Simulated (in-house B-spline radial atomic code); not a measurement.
# Sm³²⁺: excited configurations

Wanted: excitation energies of Sm³²⁺ as differences of total energies (ΔSCF).

Method: Dirac-Hartree-Fock, average of configuration, Fermi nucleus, basis-set limit. Code: in-house B-spline radial atomic code version 1.

**1. The system**

- element: samarium (Z = 62)
- charge: +32
- electrons: 30
- configuration: [Ar] 3d10 4s2
- Hamiltonian: Dirac-Coulomb
- nucleus: Fermi, rms radius 5.082 fm

Outer shells as boxes (Hund's rule):

[Ar] 3d10 4s2
```
[Ar] core
3d [↑↓][↑↓][↑↓][↑↓][↑↓]
4s [↑↓]
```

Settings, as recorded:

```ini
Z = 62
electrons = 30.0
configuration = [Ar] 3d10 4s2
hamiltonian = dirac
method = hf
spin_polarised = False
nucleus = fermi
rms_radius = 5.0819
mass_number = 152
atomic_mass = 151.919738646
speed_of_light = 137.035999084
```

The reference is known from an earlier run: -9872.890075 hartree in all. Up to eight levels, counted from the top:

| orbital | occupation | energy (eV) | <r> (bohr) |
| --- | --- | --- | --- |
| 2p1/2 | 2 | -8600.21 | 0.08065 |
| 2p3/2 | 4 | -7993.09 | 0.08719 |
| 3s1/2 | 2 | -2903.31 | 0.2495 |
| 3p1/2 | 2 | -2721.37 | 0.2395 |
| 3p3/2 | 4 | -2591.35 | 0.2511 |
| 3d3/2 | 4 | -2289.31 | 0.2224 |
| 3d5/2 | 6 | -2261.08 | 0.2261 |
| 4s1/2 | 2 | -1334.03 | 0.5119 |

**2. Configuration [Ne] 3s2 3p5 3d10 4s2 7p1**

Settings: those of step 1 with these lines changed.

```diff
@@ -2,3 +2,3 @@
 electrons = 30.0
-configuration = [Ar] 3d10 4s2
+configuration = [Ne] 3s2 3p5 3d10 4s2 7p1
 hamiltonian = dirac
```

Main fields of the result record, rounded:

```text
{
  "status": "converged",
  "iterations": 8,
  "energy [hartree]": {"total": -9789.18144112, "kinetic": 10653.3324774, "nuclear": -22482.4685498, "coulomb": 2222.99863282, "exact_exchange": -183.044001607},
  "breit [hartree]": {"gaunt": 9.913897, "retardation": -1.011595, "frequency_dependence": -0.1268343},
  "qed [hartree]": {"self_energy": 7.23501, "uehling": -1.134938, "wichmann_kroll": 0.03399834},
  "recoil [hartree]": 0.02382015,
  "total_with_corrections [hartree]": -9774.24808309,
  "orbitals [hartree, bohr; first row names the columns]": [
    ["name", "occ", "eps", "<r>"],
    ["1s1/2", 2.0, -1780.6754, 0.022733],
    ["2s1/2", 2.0, -334.94904, 0.096113],
    ["2p1/2", 2.0, -319.51876, 0.080656],
    ["2p3/2", 4.0, -297.16736, 0.087204],
    ["3s1/2", 2.0, -108.99651, 0.24833],
    ["3p1/2", 1.6667, -102.61099, 0.238],
    ["3p3/2", 3.3333, -97.782486, 0.24939],
    ["3d3/2", 4.0, -86.771176, 0.22062],
    ["3d5/2", 6.0, -85.720737, 0.22421],
    ["4s1/2", 2.0, -50.462045, 0.50579],
    ["7p1/2", 0.33333, -13.126226, 1.8603],
    ["7p3/2", 0.66667, -12.913996, 1.8913]
  ],
  "sum_r [bohr^k]": {"-1": 362.6305, "1": 7.59272, "2": 5.672378},
  "energy_minus_base [hartree]": 83.7086335,
  "energy_minus_base_with_corrections [hartree]": 83.5932822
}
```

Run time: 0.59 s. Hardware: 1 thread, shared host.

energy_minus_base is the energy less that of the reference run.

**3. [Ar] 3d10 4s1 5d1**

Settings: those of step 2 with these lines changed.

```diff
@@ -2,3 +2,3 @@
 electrons = 30.0
-configuration = [Ne] 3s2 3p5 3d10 4s2 7p1
+configuration = [Ar] 3d10 4s1 5d1
 hamiltonian = dirac
```

Results of the run:

```text
{
  "status": "converged",
  "iterations": 8,
  "energy [hartree]": {"total": -9848.82249385, "kinetic": 10713.3497055, "nuclear": -22661.0923902, "coulomb": 2287.03834902, "exact_exchange": -188.118158128},
  "breit [hartree]": {"gaunt": 10.024, "retardation": -1.028821, "frequency_dependence": -0.1301693},
  "qed [hartree]": {"self_energy": 7.210125, "uehling": -1.130478, "wichmann_kroll": 0.03386946},
  "recoil [hartree]": 0.02379529,
  "total_with_corrections [hartree]": -9833.82016911,
  "orbitals [hartree, bohr; first row names the columns]": [
    ["name", "occ", "eps", "<r>"],
    ["1s1/2", 2.0, -1777.684, 0.022735],
    ["2s1/2", 2.0, -332.37679, 0.096194],
    ["2p1/2", 2.0, -316.92831, 0.080639],
    ["2p3/2", 4.0, -294.60874, 0.087183],
    ["3s1/2", 2.0, -107.38678, 0.24966],
    ["3p1/2", 2.0, -100.75525, 0.23931],
    ["3p3/2", 4.0, -95.969721, 0.25084],
    ["3d3/2", 4.0, -84.902534, 0.22218],
    ["3d5/2", 6.0, -83.862836, 0.22583],
    ["4s1/2", 1.0, -49.589609, 0.50939],
    ["5d3/2", 0.4, -25.033942, 0.90314],
    ["5d5/2", 0.6, -24.893225, 0.90882]
  ],
  "sum_r [bohr^k]": {"-1": 365.5115, "1": 6.388776, "2": 2.452366},
  "energy_minus_base [hartree]": 24.0675808,
  "energy_minus_base_with_corrections [hartree]": 24.0211962
}
```

It took 0.57 s on 1 thread, shared host.

Radial density 4πr²n(r) and radial functions P(r) = rR(r):

| r (bohr) | 4πr²n | 4s1/2 | 5d5/2 |
| --- | --- | --- | --- |
| 0.00188 | 10.11 | 0.1863 | 0.0000 |
| 0.00278 | 18.18 | 0.2479 | 0.0001 |
| 0.00411 | 30.96 | 0.3192 | 0.0003 |
| 0.00607 | 48.72 | 0.3900 | 0.0009 |
| 0.00898 | 68.56 | 0.4372 | 0.0027 |
| 0.0133 | 82.31 | 0.4172 | 0.0079 |
| 0.0196 | 81.57 | 0.2725 | 0.0221 |
| 0.0290 | 73.13 | -0.0421 | 0.0586 |
| 0.0430 | 82.25 | -0.4649 | 0.1430 |
| 0.0635 | 105.0 | -0.7062 | 0.3036 |
| 0.0940 | 94.03 | -0.3469 | 0.5301 |
| 0.139 | 76.28 | 0.5921 | 0.6571 |
| 0.206 | 88.08 | 1.0044 | 0.3382 |
| 0.304 | 49.69 | -0.1836 | -0.4875 |
| 0.450 | 10.30 | -1.6202 | -0.8183 |
| 0.665 | 1.817 | -1.2174 | 0.4163 |
| 0.983 | 1.712 | -0.2484 | 1.2850 |
| 1.45 | 0.2259 | -0.0102 | 0.4797 |
| 2.15 | 0.0007606 | 0.0000 | 0.0281 |
| 3.18 | 1.891e-08 | 0.0000 | 0.0001 |

Clear maxima of the radial density (full grid of the record): 0.016, 0.077, 0.21 bohr.

**4. Run with [Ar] 3d10 4s1 8p1**

Settings: those of step 3 with these lines changed.

```diff
@@ -2,3 +2,3 @@
 electrons = 30.0
-configuration = [Ar] 3d10 4s1 5d1
+configuration = [Ar] 3d10 4s1 8p1
 hamiltonian = dirac
```

Results of the run:

```text
{
  "status": "converged",
  "iterations": 8,
  "energy [hartree]": {"total": -9833.58480213, "kinetic": 10698.1999968, "nuclear": -22606.6071494, "coulomb": 2262.75805893, "exact_exchange": -187.935708452},
  "breit [hartree]": {"gaunt": 10.01931, "retardation": -1.027684, "frequency_dependence": -0.1302943},
  "qed [hartree]": {"self_energy": 7.210751, "uehling": -1.13055, "wichmann_kroll": 0.03387169},
  "recoil [hartree]": 0.02377551,
  "total_with_corrections [hartree]": -9818.58562654,
  "orbitals [hartree, bohr; first row names the columns]": [
    ["name", "occ", "eps", "<r>"],
    ["1s1/2", 2.0, -1778.5734, 0.022735],
    ["2s1/2", 2.0, -333.26001, 0.096188],
    ["2p1/2", 2.0, -317.81601, 0.080632],
    ["2p3/2", 4.0, -295.49435, 0.087176],
    ["3s1/2", 2.0, -108.18894, 0.24954],
    ["3p1/2", 2.0, -101.56307, 0.23917],
    ["3p3/2", 4.0, -96.771348, 0.25067],
    ["3d3/2", 4.0, -85.716614, 0.22202],
    ["3d5/2", 6.0, -84.675047, 0.22567],
    ["4s1/2", 1.0, -50.269767, 0.50848],
    ["8p1/2", 0.33333, -9.8017044, 2.4988],
    ["8p3/2", 0.66667, -9.664481, 2.5346]
  ],
  "sum_r [bohr^k]": {"-1": 364.6327, "1": 8.001159, "2": 8.621714},
  "energy_minus_base [hartree]": 39.3052725,
  "energy_minus_base_with_corrections [hartree]": 39.2557388
}
```

Run time: 0.6 s. Hardware: 1 thread, shared host.

**5. Configuration [Ne] 3s2 3p5 3d10 4s2 4f1**

Settings: those of step 4 with these lines changed.

```diff
@@ -2,3 +2,3 @@
 electrons = 30.0
-configuration = [Ar] 3d10 4s1 8p1
+configuration = [Ne] 3s2 3p5 3d10 4s2 4f1
 hamiltonian = dirac
```

Results of the run:

```text
{
  "status": "converged",
  "iterations": 8,
  "energy [hartree]": {"total": -9812.76084901, "kinetic": 10676.3926075, "nuclear": -22571.4190198, "coulomb": 2265.88521244, "exact_exchange": -183.619649144},
  "breit [hartree]": {"gaunt": 9.912633, "retardation": -1.012203, "frequency_dependence": -0.1266543},
  "qed [hartree]": {"self_energy": 7.233343, "uehling": -1.134755, "wichmann_kroll": 0.0339928},
  "recoil [hartree]": 0.02380853,
  "total_with_corrections [hartree]": -9797.8306833,
  "orbitals [hartree, bohr; first row names the columns]": [
    ["name", "occ", "eps", "<r>"],
    ["1s1/2", 2.0, -1779.2207, 0.022733],
    ["2s1/2", 2.0, -333.43854, 0.096108],
    ["2p1/2", 2.0, -318.01811, 0.08065],
    ["2p3/2", 4.0, -295.66239, 0.087197],
    ["3s1/2", 2.0, -107.51399, 0.24858],
    ["3p1/2", 1.6667, -101.12645, 0.23828],
    ["3p3/2", 3.3333, -96.308778, 0.24972],
    ["3d3/2", 4.0, -85.286919, 0.22097],
    ["3d5/2", 6.0, -84.238462, 0.22458],
    ["4s1/2", 2.0, -49.367632, 0.509],
    ["4f5/2", 0.42857, -36.613566, 0.48433],
    ["4f7/2", 0.57143, -36.54784, 0.48597]
  ],
  "sum_r [bohr^k]": {"-1": 364.0652, "1": 6.209062, "2": 1.995446},
  "energy_minus_base [hartree]": 60.1292256,
  "energy_minus_base_with_corrections [hartree]": 60.010682
}
```

Wall time 0.66 s (1 thread, shared host).

**6. [Ne] 3s2 3p5 3d10 4s2 5f1**

Settings: those of step 5 with these lines changed.

```diff
@@ -2,3 +2,3 @@
 electrons = 30.0
-configuration = [Ne] 3s2 3p5 3d10 4s2 4f1
+configuration = [Ne] 3s2 3p5 3d10 4s2 5f1
 hamiltonian = dirac
```

Results of the run:

```text
{
  "status": "converged",
  "iterations": 8,
  "energy [hartree]": {"total": -9799.26269724, "kinetic": 10663.0636146, "nuclear": -22521.6080553, "coulomb": 2242.50388596, "exact_exchange": -183.22214246},
  "breit [hartree]": {"gaunt": 9.909927, "retardation": -1.011293, "frequency_dependence": -0.1266692},
  "qed [hartree]": {"self_energy": 7.234278, "uehling": -1.13488, "wichmann_kroll": 0.03399651},
  "recoil [hartree]": 0.02383485,
  "total_with_corrections [hartree]": -9784.33350345,
  "orbitals [hartree, bohr; first row names the columns]": [
    ["name", "occ", "eps", "<r>"],
    ["1s1/2", 2.0, -1780.0326, 0.022733],
    ["2s1/2", 2.0, -334.2672, 0.09611],
    ["2p1/2", 2.0, -318.84298, 0.080652],
    ["2p3/2", 4.0, -296.48872, 0.0872],
    ["3s1/2", 2.0, -108.32111, 0.24842],
    ["3p1/2", 1.6667, -101.93397, 0.2381],
    ["3p3/2", 3.3333, -97.109485, 0.2495],
    ["3d3/2", 4.0, -86.094264, 0.22073],
    ["3d5/2", 6.0, -85.044479, 0.22432],
    ["4s1/2", 2.0, -49.899328, 0.5067],
    ["5f5/2", 0.42857, -23.088988, 0.88529],
    ["5f7/2", 0.57143, -23.05146, 0.88738]
  ],
  "sum_r [bohr^k]": {"-1": 363.2618, "1": 6.601891, "2": 2.618744},
  "energy_minus_base [hartree]": 73.6273774,
  "energy_minus_base_with_corrections [hartree]": 73.5078618
}
```

Wall time 0.65 s (1 thread, shared host).

**7. Energies above the reference**

| net move | configuration | energy above the reference (eV) | with Breit, QED, recoil (eV) | largest <r> (bohr) |
| --- | --- | --- | --- | --- |
| 4s → 5d | [Ar] 3d10 4s1 5d1 | 654.91 | 653.65 | 0.909 |
| 4s → 8p | [Ar] 3d10 4s1 8p1 | 1069.55 | 1068.20 | 2.53 |
| 3p → 4f | [Ne] 3s2 3p5 3d10 4s2 4f1 | 1636.20 | 1632.97 | 0.509 |
| 3p → 5f | [Ne] 3s2 3p5 3d10 4s2 5f1 | 2003.50 | 2000.25 | 0.887 |
| 3p → 7p | [Ne] 3s2 3p5 3d10 4s2 7p1 | 2277.83 | 2274.69 | 1.89 |

Quantum defects of the promoted electron, δ = n − ζ/√(−2ε) with ζ = 33 and ε its orbital energy in hartree:

| promotion | δ |
| --- | --- |
| 4s → 5d | 0.328 |
| 4s → 8p | 0.512 |
| 3p → 5f | 0.142 |
| 3p → 7p | 0.524 |

What this shows: The lowest of them is 4s → 5d at 654.91 eV and the highest 3p → 7p at 2277.83 eV. Koopmans' estimate of the ionisation threshold is 1334.03 eV; 3 configurations exceed it by over 2 % and could autoionise. Two partly filled shells share a symmetry and can mix in the average, which may lower the energy, for: 3p → 7p. These are averages over configurations, without correlation, not spectroscopic levels.
